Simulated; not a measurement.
# CO on a two-dimensional sheet of WS₂: a line through an energy map, part 2 of 4

One line of a two-coordinate grid on CO on a two-dimensional sheet of WS₂ (12 atoms of substrate and one adsorbate in a 2 × 2 cell): height of the CO axis above the plane of S9 is varied, at distance C13-O14 = 1.040 Å.

DFT PBE+D3(BJ), scalar-relativistic, plane waves, PAW. The steps go on from the part before.

### Step 7. Point (1.040 Å, 2.60 Å)

Input file input.yaml:

```yaml
crystal:
  lattice:
    - [6.3190913775, 1.0e-10, 0.0]
    - [-3.1595456888, 5.4724936617, 0.0]
    - [0.0, 0.0, 21.1521285952]
  atoms:
    - { symbol: S, position: [0.1666666667, 0.3333333333, 0.1891062633] }
    - { symbol: S, position: [0.1666666667, 0.8333333333, 0.1891062633] }
    - { symbol: S, position: [0.6666666667, 0.3333333333, 0.1891062633] }
    - { symbol: S, position: [0.6666666667, 0.8333333333, 0.1891062633] }
    - { symbol: W, position: [0.3333333333, 0.1666666667, 0.2636171675] }
    - { symbol: W, position: [0.3333333333, 0.6666666667, 0.2636171675] }
    - { symbol: W, position: [0.8333333333, 0.1666666667, 0.2636171675] }
    - { symbol: W, position: [0.8333333333, 0.6666666667, 0.2636171675] }
    - { symbol: S, position: [0.1666666667, 0.3333333333, 0.3381280784] }
    - { symbol: S, position: [0.1666666667, 0.8333333333, 0.3381280784] }
    - { symbol: S, position: [0.6666666667, 0.3333333333, 0.3381280784] }
    - { symbol: S, position: [0.6666666667, 0.8333333333, 0.3381280784] }
    - { symbol: C, position: [0.8343763548, 0.8333333333, 0.4610471495] }
    - { symbol: O, position: [0.9989569785, 0.8333333333, 0.4610471495] }
basis:
  ecutwfc: 420
kpoints:
  mp_grid: { grid: [6, 6, 1] }
hamiltonian:
  xc: pbe
  pseudopotentials: { kind: paw, paw: { folder: soft_1 } }
  dispersion: d3bj
scf:
  occupations: { method: gaussian, width: 0.05 }
output:
  forces: true
  eigenvalues: true
efield:
  axis: 3
  dipole_correction: true
  ramp_width: 0.04
```

Started as:

```bash
$ dft run input.yaml --threads 2 --pin off --max-ram 6144MiB --backend cpu --events-out ev --progress --plain --runs-dir out
```

The log of the run:

```text
Warning: RAYON_NUM_THREADS=2 ignored (pool sized by the plan → 2); use --threads N
Engine: dft, x86_64-unknown-linux-gnu
Pseudopotentials: kind: paw
Pseudopotential: S, paw, valence charge 6, recommended cutoff 420 eV (normal), <dir>
Pseudopotential: W, paw, valence charge 14, recommended cutoff 420 eV (normal), <dir>
Pseudopotential: C, paw, valence charge 4, recommended cutoff 420 eV (normal), <dir>
Pseudopotential: O, paw, valence charge 6, recommended cutoff 420 eV (normal), <dir>
Functional definition: PBE
  parameter kappa = 0.804
  parameter beta = 0.06672455060314922
  exchange = pbe_x(kappa = kappa, mu = beta*pi^2/3)
  correlation = pbe_c(beta = beta)
Crystal: 14 atoms, lattice volume = 731.466 Å³
Basis set: ecut = 420 eV, 14291 PW (Γ), exchange–correlation on 90×90×288 points (8 copies of the dense FFT grid, shifted against one another)
Bands: 71, of which v1, the nominal top of the filled ones, is band 57 counted from 1 (56 counted from 0)
Symmetry: 1 space group operations
Space group: P1 (ITA 1), of the structure as read, at distance tolerance 9.0e-5 Å
k-points: 20 of 36 (time reversal used)
Non-local potential: S, projectors of the file, l = 0: 2, l = 1: 2, l = 2: 1
Non-local potential: W, projectors of the file, l = 0: 3, l = 1: 2, l = 2: 2, l = 3: 1
Non-local potential: C, projectors of the file, l = 0: 2, l = 1: 2, l = 2: 1
Non-local potential: O, projectors of the file, l = 0: 2, l = 1: 2, l = 2: 1
PAW form: soft (Blöchl's): semilocal exchange-correlation on the pseudo side does not see the compensation charge
PAW one-centre angular grid: S, 110 points (default); XC on 64 Gauss nodes
PAW one-centre angular grid: W, 590 points (default); XC on 64 Gauss nodes
PAW one-centre angular grid: C, 110 points (default); XC on 64 Gauss nodes
PAW one-centre angular grid: O, 110 points (default); XC on 64 Gauss nodes
Initial wavefunctions: pseudopotential atomic-orbital guess
Functional: x = pbe(κ = 0.804, μ = 0.2195149727645171), c = pbe(β = 0.06672455060314922)
SCF iter   1: F=—  HF=-49592.594913 eV  |F-HF|=—  |Δ(HF+E_count)|=         —  Δρ=3.75e-2  dr2=8.92e0  ethr=3.10e-3  p=-0.000 e·Å  D=-2.65e-7 V/Å  ΔV_dip=0.00 eV  dr2_dipole=6.50e-4  V_vac-E_F(+/−)=5.78/5.78 eV  ⟨swp⟩=8.8  Hψ=7968  notcnv=0
efield: sawtooth ramp at fractional position 0.8051 (placed from the atoms, in the widest stretch of the axis that holds none; the zero of the levels goes with the place), width 0.0400; the density the first Hamiltonian is built on has a dipole p = -0.000 e·Å; the dipole correction subtracts the counter field D = -2.65e-7 V/Å, which shifts the + side's vacuum level by +0.00 eV against the − side's; the planar-averaged density in the ramp window peaks in size at 4.6e-7 e/Å³
preconditioner: auto → Resta (q_TF=auto, 2.001 Å⁻¹)  ε∞=2.9  [insulator: Δε(μ)=1.873 eV  Ē_g=9.017 eV  σ=0.050 eV  W_gap=1.00  n_scr=84 (ndim 8)  ℏωp=12.3 eV  f_vac=0.631  D(μ)=0.00/eV (n_scr^D=0)  ε∞_Penn≈2.9  vacuum switching on, ρ_ref=5.9e-3 e/Å³]
SCF iter   2: F=—  HF=-49590.097954 eV  |F-HF|=—  |Δ(HF+E_count)|=    2.50e0  Δρ=1.55e-2  dr2=1.86e0  ethr=3.10e-3  p=-0.008 e·Å  D=-2.01e-3 V/Å  ΔV_dip=0.04 eV  dr2_dipole=2.69e-4  V_vac-E_F(+/−)=5.60/5.56 eV  ⟨swp⟩=3.0  Hψ=3306  notcnv=0  defer=149
SCF iter   3: F=—  HF=-49589.785200 eV  |F-HF|=—  |Δ(HF+E_count)|=   3.13e-1  Δρ=8.33e-3  dr2=6.31e-1  ethr=1.64e-3  p=0.005 e·Å  D=1.20e-3 V/Å  ΔV_dip=-0.03 eV  dr2_dipole=2.86e-4  V_vac-E_F(+/−)=4.79/4.82 eV  ⟨swp⟩=3.0  Hψ=2406  notcnv=0  defer=149
SCF iter   4: F=—  HF=-49589.681749 eV  |F-HF|=—  |Δ(HF+E_count)|=   1.03e-1  Δρ=2.40e-3  dr2=4.25e-2  ethr=5.54e-4  p=0.002 e·Å  D=4.35e-4 V/Å  ΔV_dip=-0.01 eV  dr2_dipole=3.82e-4  V_vac-E_F(+/−)=4.87/4.88 eV  ⟨swp⟩=3.0  Hψ=2619  notcnv=0  defer=149
SCF iter   5: F=—  HF=-49589.682584 eV  |F-HF|=—  |Δ(HF+E_count)|=   8.35e-4  Δρ=1.66e-3  dr2=2.66e-2  ethr=3.72e-5  p=0.019 e·Å  D=4.62e-3 V/Å  ΔV_dip=-0.10 eV  dr2_dipole=1.49e-3  V_vac-E_F(+/−)=4.68/4.78 eV  ⟨swp⟩=2.0  Hψ=2233  notcnv=0  defer=149
SCF iter   6: F=—  HF=-49589.678528 eV  |F-HF|=—  |Δ(HF+E_count)|=   4.06e-3  Δρ=3.04e-4  dr2=1.87e-3  ethr=2.34e-5  p=0.006 e·Å  D=1.49e-3 V/Å  ΔV_dip=-0.03 eV  dr2_dipole=3.05e-4  V_vac-E_F(+/−)=4.71/4.74 eV  ⟨swp⟩=2.0  Hψ=2091  notcnv=0  defer=149
SCF iter   7: F=—  HF=-49589.678506 eV  |F-HF|=—  |Δ(HF+E_count)|=   2.17e-5  Δρ=1.99e-4  dr2=5.33e-4  ethr=1.64e-6  p=0.012 e·Å  D=2.89e-3 V/Å  ΔV_dip=-0.06 eV  dr2_dipole=8.02e-5  V_vac-E_F(+/−)=4.69/4.75 eV  ⟨swp⟩=2.9  Hψ=1941  notcnv=0  defer=149
SCF iter   8: F=—  HF=-49589.678557 eV  |F-HF|=—  |Δ(HF+E_count)|=   5.08e-5  Δρ=8.73e-5  dr2=7.94e-5  ethr=4.68e-7  p=0.010 e·Å  D=2.43e-3 V/Å  ΔV_dip=-0.05 eV  dr2_dipole=5.53e-6  V_vac-E_F(+/−)=4.69/4.74 eV  ⟨swp⟩=2.0  Hψ=1908  notcnv=0  defer=149
SCF iter   9: F=—  HF=-49589.678470 eV  |F-HF|=—  |Δ(HF+E_count)|=   8.71e-5  Δρ=3.09e-5  dr2=1.34e-5  ethr=6.96e-8  p=0.009 e·Å  D=2.31e-3 V/Å  ΔV_dip=-0.05 eV  dr2_dipole=8.04e-7  V_vac-E_F(+/−)=4.68/4.73 eV  ⟨swp⟩=2.0  Hψ=2031  notcnv=0  defer=149
SCF iter  10: F=—  HF=-49589.678470 eV  |F-HF|=—  |Δ(HF+E_count)|=   2.16e-7  Δρ=1.48e-5  dr2=4.24e-6  ethr=1.18e-8  p=0.009 e·Å  D=2.25e-3 V/Å  ΔV_dip=-0.05 eV  dr2_dipole=6.57e-9  V_vac-E_F(+/−)=4.68/4.73 eV  ⟨swp⟩=2.0  Hψ=2053  notcnv=0  defer=149
SCF iter  11: F=—  HF=-49589.678469 eV  |F-HF|=—  |Δ(HF+E_count)|=   4.98e-7  Δρ=3.65e-6  dr2=1.09e-7  ethr=3.72e-9  p=0.009 e·Å  D=2.25e-3 V/Å  ΔV_dip=-0.05 eV  dr2_dipole=3.25e-11  V_vac-E_F(+/−)=4.68/4.73 eV  ⟨swp⟩=2.0  Hψ=1747  notcnv=0  defer=149
SCF iter  12: F=-49589.678469 eV  HF=-49589.678469 eV  |F-HF|=9.64e-9  |Δ(HF+E_count)|=   1.37e-9  Δρ=1.55e-6  dr2=2.65e-8  ethr=8.77e-11  p=0.009 e·Å  D=2.25e-3 V/Å  ΔV_dip=-0.05 eV  dr2_dipole=1.40e-10  V_vac-E_F(+/−)=4.68/4.73 eV  ⟨swp⟩=18.9  Hψ=8057  notcnv=0
SCF 1 converged in 12 iterations: F = -49589.678469 eV  dr2 = 2.65e-8
SCF converged after 12 iterations
Free energy (F): -49589.678469 eV
Harris-Foulkes:  -49589.678469 eV  (|F-HF|=9.64e-9)
Internal energy: -49589.678469 eV  (E = F + TS)
E sigma→0 (E₀):  -49589.678469 eV
Fermi energy:    0.425534 eV
Dipole field:    D = 0.002260 V/Å  (p = 0.009134 e·Å, saw-weighted, corrected)
Work function:   Φ+ = 4.6827 eV   Φ− = 4.7305 eV
Levels:          The Fermi level and band energies are counted from a zero that moves with the ramp; work functions are not
--- Per-component energies (eV) ---
  E_band       = -2059.336546
  E_kinetic    = 2788.859309
  E_local      = -71982.615945  (includes V_loc(G=0)·N_el)
  E_nonlocal   = 257.551734
  E_hartree    = 34694.489833
  E_xc         = -1898.754391
  E_vxc        = -1733.736301  (∫ρ·V_xc dr)
  E_paw        = -39443.465506  (= ΣΔE_a)
  E_vpaw       = -778.599253  (= ΣTr[D̂ρ^β])
  E_aug_tail   = 0.001423  (compensation charges beyond the density's cutoff)
  E_efield     = 0.000010  (sawtooth field / dipole correction)
  E_vefield    = 0.240528  (∫n·V_field dr)
  E_ewald      = 25998.227141
  E_disp       = -3.972079  (pairwise vdW)
  E_smearing   = -0.000000  (= −TS)
  E_closure    = -0.000000  (closes the sum)
  Σ components = -49589.678469   (vs F -49589.678469, Δ=0.00e0)
--- Forces (eV/Å), atoms counted from 1 ---
  atom   1  S     -0.00258843    -0.00257667     0.01163222
  atom   2  S      0.00023251    -0.00467129    -0.00973947
  atom   3  S      0.00208271     0.00277225     0.00505486
  atom   4  S      0.00146665    -0.00114715    -0.01721540
  atom   5  W     -0.00963067    -0.02020976    -0.01377574
  atom   6  W     -0.00072273     0.01313161    -0.06915723
  atom   7  W      0.01749700    -0.02833307    -0.01308019
  atom   8  W     -0.00856402     0.04349191     0.03602697
  atom   9  S      0.00326420     0.01706435     0.02497654
  atom  10  S      0.26582972     0.00513923    -0.45401614
  atom  11  S     -0.00718696    -0.02424645     0.03061739
  atom  12  S     -0.19572095     0.00994937    -0.43293391
  atom  13  C    -16.12326608    -0.00662203     0.55356679
  atom  14  O     16.05727852    -0.00374241     0.34807409
  max |Σ_I F_I| component: 3.08e-5 eV/Å
--- Band table (eV; the first three rows and the last of 20) ---
  k-point 0: bands = ["-74.4866", "-74.4700", "-74.4690", "-74.4626", "-38.9346", "-38.9311", "-38.9298", "-38.7538", "-38.6903", "-38.6878", "-38.6813", "-38.6593", "-38.6584", "-38.6568", "-38.5735", "-38.5733", "-25.4871", "-15.3752", "-13.7457", "-13.1888", "-13.1806", "-13.1802", "-12.9633", "-12.9572", "-12.9545", "-8.9654", "-7.8037", "-7.5769", "-7.0851", "-7.0764", "-7.0575", "-6.8669", "-5.7629", "-5.7529", "-5.7382", "-5.0665", "-4.9950", "-4.9691", "-3.9607", "-3.9369", "-3.9358", "-3.8838", "-3.3495", "-3.3494", "-2.7428", "-2.7362", "-2.7030", "-2.3747", "-2.1052", "-2.1044", "-1.7567", "-1.7541", "-1.7536", "-1.4880", "-1.4804", "-1.4548", "-0.5659", "2.3904", "2.4002", "2.4178", "2.4196", "2.4205", "2.5211", "2.5318", "2.8060", "2.8319", "2.8335", "3.3820", "3.4580", "3.5089", "3.9408"]
  k-point 1: bands = ["-74.4854", "-74.4708", "-74.4690", "-74.4630", "-38.9212", "-38.9167", "-38.9082", "-38.7494", "-38.6934", "-38.6879", "-38.6827", "-38.6719", "-38.6714", "-38.6527", "-38.5980", "-38.5792", "-25.4871", "-15.2577", "-13.7016", "-13.3793", "-13.1942", "-13.1886", "-13.0233", "-12.9546", "-12.9487", "-8.9651", "-7.7835", "-7.5732", "-6.9259", "-6.9076", "-6.8591", "-6.7418", "-5.7848", "-5.7659", "-5.5764", "-5.0393", "-4.9502", "-4.9346", "-4.0329", "-3.9752", "-3.8723", "-3.8254", "-3.6537", "-3.2345", "-2.9755", "-2.6926", "-2.6637", "-2.5261", "-2.4016", "-2.3849", "-2.2900", "-1.8745", "-1.8353", "-1.6296", "-1.2377", "-1.2337", "-0.6304", "2.2485", "2.2840", "2.2991", "2.3033", "2.3148", "2.4167", "2.5079", "2.6095", "2.8023", "2.8213", "3.4034", "3.5195", "3.6066", "3.7394"]
  k-point 2: bands = ["-74.4821", "-74.4735", "-74.4691", "-74.4636", "-38.8897", "-38.8848", "-38.8441", "-38.7373", "-38.7054", "-38.7046", "-38.7037", "-38.6879", "-38.6838", "-38.6647", "-38.6374", "-38.5947", "-25.4871", "-14.9229", "-13.8591", "-13.5760", "-13.2115", "-13.2055", "-13.1866", "-12.9420", "-12.9358", "-8.9645", "-7.7510", "-7.5713", "-6.5385", "-6.5229", "-6.4023", "-6.3383", "-5.8258", "-5.8143", "-5.1168", "-5.0734", "-4.8529", "-4.8200", "-4.3615", "-4.1564", "-4.0687", "-3.9126", "-3.5949", "-3.4945", "-3.3383", "-3.2979", "-2.9176", "-2.7198", "-2.5730", "-2.5359", "-2.4106", "-2.0883", "-1.8735", "-1.7450", "-1.1446", "-1.1432", "-0.9087", "1.8317", "2.0175", "2.0430", "2.0663", "2.0802", "2.1980", "2.3241", "2.8317", "2.8499", "3.0753", "3.1021", "3.1223", "3.1470", "3.8496"]
  k-point 19: bands = ["-74.4789", "-74.4762", "-74.4694", "-74.4637", "-38.8677", "-38.8640", "-38.7568", "-38.7547", "-38.7279", "-38.7248", "-38.7229", "-38.7179", "-38.6891", "-38.6831", "-38.6179", "-38.6139", "-25.4871", "-14.4284", "-14.4206", "-13.3967", "-13.3863", "-13.2186", "-13.2137", "-12.9344", "-12.9313", "-8.9700", "-7.7180", "-7.5699", "-6.2836", "-6.2795", "-6.0802", "-6.0247", "-5.8443", "-5.8429", "-5.0485", "-5.0224", "-4.7708", "-4.6680", "-4.4841", "-4.4289", "-4.2066", "-4.1214", "-3.9077", "-3.8718", "-3.5240", "-3.1968", "-3.1935", "-2.4907", "-2.4880", "-2.4851", "-2.4609", "-2.2247", "-2.0672", "-1.4428", "-1.4072", "-1.1363", "-1.1342", "1.7477", "1.7907", "1.9038", "1.9373", "2.0403", "2.0446", "2.6579", "2.6948", "2.8451", "2.8644", "2.8668", "2.8710", "3.5924", "3.6104"]
```

Run time: 29 s. Hardware: 2 threads of Intel Xeon 6975P-C (Granite Rapids), shared host; peak memory 1.4 GiB.

Read from this run: gap on the mesh 1.92 eV; ionisation potential 5.64 eV (top face), 5.69 eV (bottom face); electron affinity 3.72 eV (top face), 3.77 eV (bottom face); dipole along +c 0.009 e·Å per cell.

### Step 8. The run at (1.040 Å, 3.00 Å)

Edit input.yaml of step 7 so:

```diff
@@ -18,4 +18,4 @@
     - { symbol: S, position: [0.6666666667, 0.8333333333, 0.3381280784] }
-    - { symbol: C, position: [0.8343763548, 0.8333333333, 0.4610471495] }
-    - { symbol: O, position: [0.9989569785, 0.8333333333, 0.4610471495] }
+    - { symbol: C, position: [0.8343763548, 0.8333333333, 0.4799577759] }
+    - { symbol: O, position: [0.9989569785, 0.8333333333, 0.4799577759] }
 basis:
```

Started as:

```bash
$ dft run input.yaml --threads 2 --pin off --max-ram 6144MiB --backend cpu --events-out ev --progress --plain --runs-dir out
```

The log of the run:

```text
[... 43 lines left out ...]
SCF 1 converged in 12 iterations: F = -49589.876038 eV  dr2 = 1.07e-8
SCF converged after 12 iterations
Free energy (F): -49589.876038 eV
Harris-Foulkes:  -49589.876038 eV  (|F-HF|=5.38e-9)
Internal energy: -49589.876038 eV  (E = F + TS)
E sigma→0 (E₀):  -49589.876038 eV
Fermi energy:    0.416383 eV
Dipole field:    D = 0.001526 V/Å  (p = 0.006167 e·Å, saw-weighted, corrected)
Work function:   Φ+ = 4.6948 eV   Φ− = 4.7271 eV
Levels:          The Fermi level and band energies are counted from a zero that moves with the ramp; work functions are not
--- Per-component energies (eV) ---
  E_band       = -2059.905109
  E_kinetic    = 2787.516150
  E_local      = -70705.366019  (includes V_loc(G=0)·N_el)
  E_nonlocal   = 257.326218
  E_hartree    = 34055.992046
  E_xc         = -1898.255863
  E_vxc        = -1733.041963  (∫ρ·V_xc dr)
  E_paw        = -39443.381359  (= ΣΔE_a)
  E_vpaw       = -778.503487  (= ΣTr[D̂ρ^β])
  E_aug_tail   = 0.001421  (compensation charges beyond the density's cutoff)
  E_efield     = 0.000005  (sawtooth field / dipole correction)
  E_vefield    = 0.191082  (∫n·V_field dr)
  E_ewald      = 25360.210643
  E_disp       = -3.919281  (pairwise vdW)
  E_smearing   = -0.000000  (= −TS)
  E_closure    = 0.000000  (closes the sum)
  Σ components = -49589.876038   (vs F -49589.876038, Δ=0.00e0)
--- Forces (eV/Å), atoms counted from 1 ---
  atom   1  S     -0.00065214    -0.00045871     0.00533401
  atom   2  S      0.00029227    -0.00136643    -0.00191306
  atom   3  S      0.00043037     0.00106309     0.00342962
  atom   4  S      0.00033179    -0.00048773    -0.00569984
  atom   5  W     -0.00527930    -0.00640795    -0.00112635
  atom   6  W      0.00299024     0.00348741    -0.01353223
  atom   7  W      0.00813585    -0.01265316    -0.00012866
  atom   8  W     -0.00600703     0.01518558     0.01170019
  atom   9  S      0.00094430     0.00336551     0.01894381
  atom  10  S      0.07398769     0.00524348    -0.12038410
  atom  11  S     -0.00249552    -0.00794854     0.02315318
  atom  12  S     -0.05816369     0.00619100    -0.12825136
  atom  13  C    -16.01985718    -0.00268550     0.13260163
  atom  14  O     16.00530376    -0.00252820     0.07586115
  max |Σ_I F_I| component: 3.86e-5 eV/Å
--- Band table (eV; the first three rows and the last of 20) ---
  k-point 0: bands = ["-74.4965", "-74.4783", "-74.4780", "-74.4774", "-38.9433", "-38.9427", "-38.9419", "-38.7629", "-38.6964", "-38.6961", "-38.6950", "-38.6693", "-38.6690", "-38.6688", "-38.5844", "-38.5843", "-25.4735", "-15.3788", "-13.7442", "-13.1865", "-13.1862", "-13.1853", "-12.9618", "-12.9611", "-12.9607", "-8.9159", "-7.6236", "-7.5373", "-7.0911", "-7.0887", "-7.0803", "-6.9337", "-5.7632", "-5.7598", "-5.7576", "-5.0193", "-5.0016", "-4.9958", "-3.9459", "-3.9444", "-3.9433", "-3.7617", "-3.3587", "-3.3587", "-2.7439", "-2.7405", "-2.7337", "-2.5856", "-2.1123", "-2.1119", "-1.7608", "-1.7602", "-1.7590", "-1.4944", "-1.4931", "-1.4850", "-0.6354", "2.3929", "2.3947", "2.4095", "2.4098", "2.4100", "2.5236", "2.5262", "2.8151", "2.8221", "2.8252", "3.4310", "3.4722", "3.5043", "4.0039"]
  k-point 1: bands = ["-74.4953", "-74.4792", "-74.4783", "-74.4775", "-38.9303", "-38.9290", "-38.9192", "-38.7584", "-38.7005", "-38.6962", "-38.6955", "-38.6828", "-38.6824", "-38.6635", "-38.6090", "-38.5901", "-25.4735", "-15.2612", "-13.7003", "-13.3820", "-13.1948", "-13.1938", "-13.0252", "-12.9549", "-12.9544", "-8.9160", "-7.6137", "-7.5373", "-6.9317", "-6.9245", "-6.8719", "-6.8001", "-5.7868", "-5.7827", "-5.5837", "-4.9922", "-4.9590", "-4.9542", "-3.9936", "-3.9831", "-3.8575", "-3.7545", "-3.6627", "-3.2434", "-3.0292", "-2.6970", "-2.6882", "-2.6379", "-2.4068", "-2.4026", "-2.2971", "-1.9245", "-1.8407", "-1.6582", "-1.2468", "-1.2455", "-0.6916", "2.2376", "2.2800", "2.2941", "2.2975", "2.3032", "2.4196", "2.4996", "2.6092", "2.8034", "2.8107", "3.4076", "3.5486", "3.6027", "3.8319"]
  k-point 2: bands = ["-74.4919", "-74.4826", "-74.4783", "-74.4775", "-38.8987", "-38.8972", "-38.8550", "-38.7462", "-38.7156", "-38.7153", "-38.7127", "-38.6962", "-38.6955", "-38.6759", "-38.6481", "-38.6057", "-25.4735", "-14.9262", "-13.8618", "-13.5754", "-13.2115", "-13.2104", "-13.1887", "-12.9420", "-12.9414", "-8.9162", "-7.5998", "-7.5387", "-6.5445", "-6.5396", "-6.4341", "-6.3550", "-5.8310", "-5.8288", "-5.1068", "-5.0661", "-4.8380", "-4.8270", "-4.3679", "-4.1021", "-4.0785", "-3.8618", "-3.6010", "-3.5445", "-3.3433", "-3.3301", "-2.9262", "-2.7271", "-2.5770", "-2.5634", "-2.4842", "-2.0946", "-1.9343", "-1.7789", "-1.1539", "-1.1532", "-0.9499", "1.8134", "2.0232", "2.0362", "2.0435", "2.0736", "2.1974", "2.3109", "2.8312", "2.8390", "3.0938", "3.1074", "3.1162", "3.1281", "3.9200"]
  k-point 19: bands = ["-74.4875", "-74.4870", "-74.4781", "-74.4777", "-38.8769", "-38.8765", "-38.7663", "-38.7662", "-38.7374", "-38.7373", "-38.7300", "-38.7289", "-38.6964", "-38.6953", "-38.6270", "-38.6267", "-25.4735", "-14.4289", "-14.4263", "-13.3930", "-13.3898", "-13.2195", "-13.2189", "-12.9356", "-12.9351", "-8.9193", "-7.5895", "-7.5370", "-6.2918", "-6.2908", "-6.0729", "-6.0565", "-5.8514", "-5.8510", "-5.0407", "-5.0355", "-4.7130", "-4.6910", "-4.4680", "-4.4453", "-4.1644", "-4.1302", "-3.8963", "-3.8790", "-3.5899", "-3.2034", "-3.2018", "-2.5019", "-2.4966", "-2.4959", "-2.4847", "-2.2382", "-2.1830", "-1.4500", "-1.4380", "-1.1435", "-1.1427", "1.7390", "1.7608", "1.8985", "1.9092", "2.0360", "2.0382", "2.6528", "2.6715", "2.8442", "2.8564", "2.8597", "2.8671", "3.6034", "3.6081"]
```

Run time: 32 s. Hardware: 2 threads of Intel Xeon 6975P-C (Granite Rapids), shared host; peak memory 1.4 GiB.

This gives gap on the mesh 1.92 eV; ionisation potential 5.66 eV (top face), 5.69 eV (bottom face); electron affinity 3.73 eV (top face), 3.77 eV (bottom face); dipole along +c 0.006 e·Å per cell.

[end of part 2 of 4]
